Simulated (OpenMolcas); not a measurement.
# Tc⁴⁺ among point charges: CASSCF and CASPT2 levels and susceptibility, part 2 of 2

How does a field of 5 point charges split the states of Tc⁴⁺, and what χT follows?

OpenMolcas 26.06; ANO-RCC-VDZP, DKH2, active space 3 electrons in 5 orbitals (4d), orbitals: per spin and parity. Surroundings: 5 point charges of -1 e arranged as a square pyramid (C4v), 1.85 Å from the ion, with the axial distance 1.906 Å.

## 6. CASPT2: IPEA 0.25, imaginary shift 0.1 (closed shells correlated: 4s 4p)

Input file a.inp:

```
>>> COPY JOB001 $Project.JobIph
&CASPT2
Multistate=10 1 2 3 4 5 6 7 8 9 10
NoMult
Frozen=14
IPEA=0.25
Imaginary=0.1
MaxIter=60
WThr=0.0 0.3 0.05
PrWF=0.5
NoMix
>>> COPY JOB002 $Project.JobIph
&CASPT2
Multistate=40 1 2 3 4 5 6 7 8 9 10 11 12 13 14 15 16 17 18 19 20 21 22
23 24 25 26 27 28 29 30 31 32 33 34 35 36 37 38 39 40
NoMult
Frozen=14
IPEA=0.25
Imaginary=0.1
MaxIter=60
WThr=0.0 0.3 0.05
PrWF=0.5
NoMix
```

Standard output:

```text
Orbital specifications:
      -----------------------

      Symmetry species                           1
                                                 a
      Frozen orbitals                           14
      Inactive orbitals                          4
      Active orbitals                            5
      Secondary orbitals                        20
      Deleted orbitals                           0
      Number of basis functions                 43
Type of calculation                        SS-CASPT2
      Fock operator                              state-specific
      IPEA shift                                 0.25
      Real shift                                 0.00
      Imaginary shift                            0.10
      The input orbitals will be transformed to quasi-canonical
Reference energy:       -4284.8879785497
      E2 (Non-variational):      -0.1870994647
      Shift correction:          -0.0000914575
      E2 (Variational):          -0.1871909222
      Total energy:           -4285.0751694720
      Residual norm:              0.0000000302
      Reference weight:           0.96141
      Contributions to the CASPT2 correlation energy
      Active & Virtual Only:         -0.0127292324
      One Inactive Excited:          -0.0858154469
      Two Inactive Excited:          -0.0885547855
Reference energy:       -4284.8747624339
      E2 (Non-variational):      -0.1883245020
      Shift correction:          -0.0000942944
      E2 (Variational):          -0.1884187964
      Total energy:           -4285.0631812303
      Residual norm:              0.0000000644
      Reference weight:           0.96085
      Contributions to the CASPT2 correlation energy
      Active & Virtual Only:         -0.0131802011
      One Inactive Excited:          -0.0862459331
      Two Inactive Excited:          -0.0888983678
::    CASPT2 Root  1     Total energy:  -4285.07516947
::    CASPT2 Root  2     Total energy:  -4285.06318123
::    CASPT2 Root  3     Total energy:  -4285.06318124
::    CASPT2 Root  4     Total energy:  -4285.05662354
::    CASPT2 Root  5     Total energy:  -4285.04484412
::    CASPT2 Root  6     Total energy:  -4285.03558739
::    CASPT2 Root  7     Total energy:  -4285.03558739
::    CASPT2 Root  8     Total energy:  -4284.99848252
::    CASPT2 Root  9     Total energy:  -4284.98148900
::    CASPT2 Root 10     Total energy:  -4284.98148902
Orbital specifications:
      -----------------------

      Symmetry species                           1
                                                 a
      Frozen orbitals                           14
      Inactive orbitals                          4
      Active orbitals                            5
      Secondary orbitals                        20
      Deleted orbitals                           0
      Number of basis functions                 43
Type of calculation                        SS-CASPT2
      Fock operator                              state-specific
      IPEA shift                                 0.25
      Real shift                                 0.00
      Imaginary shift                            0.10
      The input orbitals will be transformed to quasi-canonical
Reference energy:       -4284.8167564676
      E2 (Non-variational):      -0.1934293095
      Shift correction:          -0.0001017473
      E2 (Variational):          -0.1935310568
      Total energy:           -4285.0102875245
      Residual norm:              0.0000007855
      Reference weight:           0.95943
      Contributions to the CASPT2 correlation energy
      Active & Virtual Only:         -0.0155108843
      One Inactive Excited:          -0.0875280192
      Two Inactive Excited:          -0.0903904061
Reference energy:       -4284.8167564676
      E2 (Non-variational):      -0.1934293102
      Shift correction:          -0.0001017473
      E2 (Variational):          -0.1935310575
      Total energy:           -4285.0102875251
      Residual norm:              0.0000007855
      Reference weight:           0.95943
      Contributions to the CASPT2 correlation energy
      Active & Virtual Only:         -0.0155108876
      One Inactive Excited:          -0.0875280165
      Two Inactive Excited:          -0.0903904061
::    CASPT2 Root  1     Total energy:  -4285.01028752
::    CASPT2 Root  2     Total energy:  -4285.01028753
::    CASPT2 Root  3     Total energy:  -4285.01177486
::    CASPT2 Root  4     Total energy:  -4285.00696063
::    CASPT2 Root  5     Total energy:  -4285.00517286
::    CASPT2 Root  6     Total energy:  -4284.99731196
::    CASPT2 Root  7     Total energy:  -4284.99731196
::    CASPT2 Root  8     Total energy:  -4284.99845022
::    CASPT2 Root  9     Total energy:  -4284.99608073
::    CASPT2 Root 10     Total energy:  -4284.99352526
::    CASPT2 Root 11     Total energy:  -4284.99427343
::    CASPT2 Root 12     Total energy:  -4284.99427343
::    CASPT2 Root 13     Total energy:  -4284.99353972
::    CASPT2 Root 14     Total energy:  -4284.98992468
::    CASPT2 Root 15     Total energy:  -4284.98112714
::    CASPT2 Root 16     Total energy:  -4284.98112715
::    CASPT2 Root 17     Total energy:  -4284.97212730
::    CASPT2 Root 18     Total energy:  -4284.97074068
::    CASPT2 Root 19     Total energy:  -4284.96689989
::    CASPT2 Root 20     Total energy:  -4284.96227652
::    CASPT2 Root 21     Total energy:  -4284.96227653
::    CASPT2 Root 22     Total energy:  -4284.95666411
::    CASPT2 Root 23     Total energy:  -4284.95666411
::    CASPT2 Root 24     Total energy:  -4284.95284937
::    CASPT2 Root 25     Total energy:  -4284.94009725
::    CASPT2 Root 26     Total energy:  -4284.93489282
::    CASPT2 Root 27     Total energy:  -4284.93489283
::    CASPT2 Root 28     Total energy:  -4284.92824091
::    CASPT2 Root 29     Total energy:  -4284.92772807
::    CASPT2 Root 30     Total energy:  -4284.91676099
```

This run took 5.3 s in all on 1 thread, shared host.

SS-CASPT2: lowest energy less the reference's lowest, -0.1872 hartree; reference weights 0.952 to 0.961.

Spin-free states:

```csv
state,degeneracy,E (cm-1),free-ion L (%)
quartet,1,0,F (100)
quartet,2,2631,F (97)
quartet,1,4070,F (66)
quartet,1,6656,F (100)
quartet,2,8687,F (99)
doublet,1,13914,G (79)
doublet,2,14240,G (52)
doublet,1,14970,G (73)
doublet,1,15362,H (49)
quartet,1,16831,P (66)
doublet,1,16838,H (57)
doublet,2,17088,G (55)
doublet,1,17358,G (94)
doublet,2,17755,G (49)
doublet,1,17916,G (62)
doublet,1,17919,H (63)
doublet,1,18709,D (49)
quartet,2,20560,P (96)
doublet,2,20640,P (51)
doublet,1,22615,D (62)
doublet,1,22919,P (77)
doublet,1,23762,H (51)
doublet,2,24777,H (62)
doublet,2,26009,H (57)
```

With spin-orbit coupling:

```csv
E (cm-1),Degeneracy,2S+1,g
0,2,4,1.46 2.36 2.36
250,2,4,0.13 0.13 4.58
2410,2,4,1.55 2.25 2.25
3220,2,4,0.92 2.63 2.63
3250,2,4,0.90 3.61 3.61
3900,2,4,1.74 3.66 3.66
4630,2,4,0.35 0.35 4.69
5110,2,4,2.04 4.18 4.18
6700,2,4,2.21 2.53 2.53
7230,2,4,0.31 0.31 6.75
9360,2,4,2.89 3.77 3.77
9660,2,4,3.87 3.87 4.32
9710,2,4,0.28 4.30 4.30
9850,2,4,1.64 5.30 5.30
14130,2,2,0.85 0.85 0.90
14220,2,2,0.83 0.83 3.61
15320,2,2,1.12 1.26 1.26
15570,2,2,0.26 0.26 1.03
15710,2,2,0.15 1.67 1.67
16900,2,4,1.03 1.03 3.08
16970,2,4,1.58 1.58 1.95
17340,2,2,0.74 0.79 0.79
17830,2,2,0.24 1.00 1.00
17990,2,2,0.70 2.84 2.84
```

Powder χT (cm³ K/mol): 0.42 at 2 K, 0.42 at 5 K, 0.43 at 10 K, 0.44 at 20 K, 0.48 at 50 K, 0.55 at 100 K, 0.61 at 150 K, 0.67 at 200 K, 0.71 at 250 K, 0.75 at 300 K.

## 7. The methods side by side

A. CASSCF
B. SS-CASPT2, IPEA 0.25, imaginary shift 0.1 (closed shells correlated: 4s 4p)

```csv
method,ground state,first state of that spin (cm-1),first gap with spin-orbit (cm-1),χT at 300 K
A,quartet,quartet 2901,213.2,0.82
B,quartet,quartet 2631,253.7,0.75
```

## 8. What came out

What follows sums up all 2 parts.

```
                                            quantity                                                                        value
                                              method  SS-CASPT2, IPEA 0.25, imaginary shift 0.1 (closed shells correlated: 4s 4p)
                              spin-free ground state                                          quartet, 1-fold in its orbital part
first state of the same spin within the active space                                                         quartet at 2630 cm⁻¹
                                        lowest level                                                 2-fold, g = 1.46, 2.36, 2.36
                                          next level                                                                   253.7 cm⁻¹
                                         χT at 300 K                                                               0.75 cm³ K/mol
                           effective moment at 300 K                                                                      2.45 μB
```

Cost by method:

```csv
method,time of its own steps,time with the reference
A. CASSCF,15 s,15 s
"B. SS-CASPT2, IPEA 0.25, imaginary shift 0.1, +4s 4p",5.3 s,20 s
```

Times are of one thread on a shared host.

In words: The spin-free ground state (quartet) comes to 100 % from free-ion F terms and keeps the highest spin of the shell. χT at 300 K is 0.75, against 1.88 cm³ K/mol for the spin alone, so spin-orbit coupling lowers it. The field of point charges can differ much from that of real complexes. Point charges carry no covalency, so the field is a model and not that of real ligands.
